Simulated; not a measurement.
# S vacancy in SiS2

Aim: make a S vacancy in a supercell of 48 atoms of SiS2, relax it, in the charges +2, +1, 0, -1, and find its formation energy, moment and surroundings.

Program: an electronic-structure code. Level of theory: DFT PBE, scalar-relativistic, plane waves, PAW. These are calculated values, not measurements.

3 further runs of the same task are left out: 3 set aside as unsound or not needed.

### Step 1. The starting structure

It takes space group Ibam (No. 72, orthorhombic). Conventional cell: a = 6.369 Å, b = 11.088 Å, c = 5.593 Å, α = 90.00°, β = 90.00°, γ = 90.00°. Si (site symmetry 222) has 4 S at 2.15 Å as nearest neighbours. S (site symmetry m) has 2 Si at 2.15 Å as nearest neighbours.

Structure file:

```
Si S
1.0
    -3.18465    5.54379    2.79634
     3.18465   -5.54379    2.79634
     3.18465    5.54379   -2.79634
Si S
2 4
Cartesian
  0.0000 0.0000 4.1945
  0.0000 0.0000 1.3982
  2.0290 4.3910 2.7963
  1.1557 1.1528 0.0000
  2.0290 6.6966 0.0000
  1.1557 -1.1528 2.7963
```

It goes back to an entry of the Materials Project, which need not be the stable form.

It is the result of an earlier relaxation at this level (volume 32.91 Å³/atom; gap on the mesh: 3.09 eV).

The host's static dielectric tensor, from an earlier linear-response run, has a mean of 3.88.

The perfect supercell (rows 0 -2 -2; 1 -1 0; -2 -3 -1 in vectors of this cell) was computed beforehand with the same settings: E(σ→0) = -39071.6254 eV for 48 atoms, gap 3.11 eV on its own mesh.

### Step 2. The defect cell

The atom at (0.393, 0.896, 0.500) of the supercell is taken out. The other atoms start on their ideal sites. Its neighbours are 2 Si at 2.15 Å.

### Step 3. Charge state 0

input.yaml

```yaml
crystal:
  lattice:
    - [-12.7386097632, 0.0, 0.0]
    - [-6.3693048816, 11.087585254, 0.0]
    - [-6.3693048816, 0.0, -11.1853555564]
  atoms:
    - { symbol: Si, position: [0.8125, 0.5, 0.375] }
    - { symbol: Si, position: [0.9375, 0.0, 0.125] }
    - { symbol: Si, position: [0.3125, 0.5, 0.375] }
    - { symbol: Si, position: [0.4375, 0.0, 0.125] }
    - { symbol: Si, position: [0.0625, 0.5, 0.875] }
    - { symbol: Si, position: [0.5625, 0.5, 0.875] }
    - { symbol: Si, position: [0.6875, 0.0, 0.625] }
    - { symbol: Si, position: [0.1875, 0.0, 0.625] }
    - { symbol: Si, position: [0.6875, 0.5, 0.625] }
    - { symbol: Si, position: [0.8125, 0.0, 0.375] }
    - { symbol: Si, position: [0.1875, 0.5, 0.625] }
    - { symbol: Si, position: [0.3125, 0.0, 0.375] }
    - { symbol: Si, position: [0.9375, 0.5, 0.125] }
    - { symbol: Si, position: [0.4375, 0.5, 0.125] }
    - { symbol: Si, position: [0.5625, 0.0, 0.875] }
    - { symbol: Si, position: [0.0625, 0.0, 0.875] }
    - { symbol: S, position: [0.5177076103, 0.396028308, 0.25] }
    - { symbol: S, position: [0.8927076103, 0.896028308, 0.5] }
    - { symbol: S, position: [0.0177076103, 0.396028308, 0.25] }
    - { symbol: S, position: [0.6427076103, 0.896028308, 0.0] }
    - { symbol: S, position: [0.1427076103, 0.896028308, 1.0] }
    - { symbol: S, position: [0.2677076103, 0.396028308, 0.75] }
    - { symbol: S, position: [0.7677076103, 0.396028308, 0.75] }
    - { symbol: S, position: [0.4822923896, 0.603971692, 0.75] }
    - { symbol: S, position: [0.6072923896, 0.103971692, 0.5] }
    - { symbol: S, position: [0.9822923896, 0.603971692, 0.75] }
    - { symbol: S, position: [0.1072923896, 0.103971692, 0.5] }
    - { symbol: S, position: [0.7322923896, 0.603971692, 0.25] }
    - { symbol: S, position: [0.2322923896, 0.603971692, 0.25] }
    - { symbol: S, position: [0.3572923896, 0.103971692, 0.0] }
    - { symbol: S, position: [0.8572923896, 0.103971692, 0.0] }
    - { symbol: S, position: [0.1637359183, 0.103971692, 0.75] }
    - { symbol: S, position: [0.2887359183, 0.603971692, 0.5] }
    - { symbol: S, position: [0.6637359183, 0.103971692, 0.75] }
    - { symbol: S, position: [0.7887359183, 0.603971692, 0.5] }
    - { symbol: S, position: [0.4137359183, 0.103971692, 0.25] }
    - { symbol: S, position: [0.9137359183, 0.103971692, 0.25] }
    - { symbol: S, position: [0.0387359183, 0.603971692, 0.0] }
    - { symbol: S, position: [0.5387359183, 0.603971692, 0.0] }
    - { symbol: S, position: [0.7112640816, 0.396028308, 0.5] }
    - { symbol: S, position: [0.8362640816, 0.896028308, 0.25] }
    - { symbol: S, position: [0.2112640816, 0.396028308, 0.5] }
    - { symbol: S, position: [0.3362640816, 0.896028308, 0.25] }
    - { symbol: S, position: [0.9612640816, 0.396028308, 0.0] }
    - { symbol: S, position: [0.4612640816, 0.396028308, 0.0] }
    - { symbol: S, position: [0.5862640816, 0.896028308, 0.75] }
    - { symbol: S, position: [0.0862640816, 0.896028308, 0.75] }
  host:
    lattice:
      - [-3.1846524408, 5.543792627, 2.7963388891]
      - [3.1846524408, -5.543792627, 2.7963388891]
      - [3.1846524408, 5.543792627, -2.7963388891]
    atoms:
      - { symbol: Si, position: [0.75, 0.75, 0.0] }
      - { symbol: Si, position: [0.25, 0.25, 0.0] }
      - { symbol: S, position: [0.896028308, 0.8185564713, 0.7145847793] }
      - { symbol: S, position: [0.103971692, 0.1814435287, 0.2854152207] }
      - { symbol: S, position: [0.603971692, 0.3185564713, 0.9225281633] }
      - { symbol: S, position: [0.396028308, 0.6814435287, 0.0774718367] }
basis:
  ecutwfc: 420
  xc_grid: 2
kpoints:
  mp_grid: { grid: [2, 2, 2], shift: [0.0, 0.0, 0.0] }
hamiltonian:
  xc: pbe
scf:
  occupations: { method: gaussian, width: 0.01 }
output:
  forces: true
  stress: false
  eigenvalues: true
  charged_corrections:
    defect_position: [0.39270761, 0.89602831, 0.5]
    epsilon: [[2.6353, 0.0, 0.0], [0.0, 2.7116, 0.0], [0.0, 0.0, 6.2898]]
relax:
  adjacent_minimum: "off"
  f_tol: 0.025
  max_steps: 45
```

Run with:

```console
$ dft run input.yaml --threads 4 --pin off --max-ram 6144MiB --backend cpu --events-out ev --progress --plain --runs-dir out
```

Output, shortened:

```text
Warning: RAYON_NUM_THREADS=4 ignored (pool sized by the plan → 4); use --threads N
[...]
Pseudopotentials: kind: paw
Pseudopotential: Si, paw, valence charge 4, recommended cutoff 420 eV (normal), Si.paw
Pseudopotential: S, paw, valence charge 6, recommended cutoff 420 eV (normal), S.paw
Functional definition: PBE
[...]
Crystal: 47 atoms, lattice volume = 1579.824 Å³
Basis set: ecut = 420 eV, 30905 PW (Γ), exchange–correlation on 180×180×180 points (8 copies of the dense FFT grid, shifted against one another)
Bands: 172, of which v1, the nominal top of the filled ones, is band 125 counted from 1 (124 counted from 0)
Symmetry: 2 space group operations
Space group: Cm (ITA 8), of the structure as read, at distance tolerance 1.2e-4 Å
[...]
relax step   7: F+E_penalty+E_count = -38167.29571359 eV  Δ(F+E_penalty+E_count) = -1.241e-7 eV  max|allowed force component| = 1.600e-2 eV/Å  Δτ_max = 0.0000 Å  (3 SCF iters, accepted)
SCF converged after 3 iterations
Free energy (F): -38167.295714 eV
[...]
E sigma→0 (E₀):  -38167.295714 eV
Fermi energy:    1.883552 eV
[...]
--- Forces (eV/Å), atoms counted from 1 ---
  atom   1  Si     0.00052235     0.00023081    -0.00018092
  atom   2  Si     0.00231644     0.00146467    -0.00215385
  atom   3  Si     0.00009561     0.00008883    -0.00042455
  atom   4  Si    -0.00186767    -0.00273673     0.00077927
  atom   5  Si     0.00004341    -0.00001210     0.00025677
  atom   6  Si    -0.00076362    -0.00020328    -0.00020566
  atom   7  Si     0.00168627     0.00102408     0.00053224
  atom   8  Si    -0.00538492    -0.00562093    -0.00220519
[...]
--- Band table (eV; the first three rows and the last of 6) ---
```

[end of part 1 of 4]

Run times: 8 of the runs behind this (3 unconverged or failed) lasted 7.8 s to 7.1 min of wall time each (median 3.8 min), on 4 threads of Arm Neoverse V1 (where recorded). Of these: PBE cell relaxation (6 atoms), 7.8 s; PBE single point (48 atoms), 35 s; PBE phonon run, 2.7 min; PBE relaxation (47 atoms), 5.2 min. Each time covers all that its run computed. Some machines were shared with other jobs. The program was a development build.
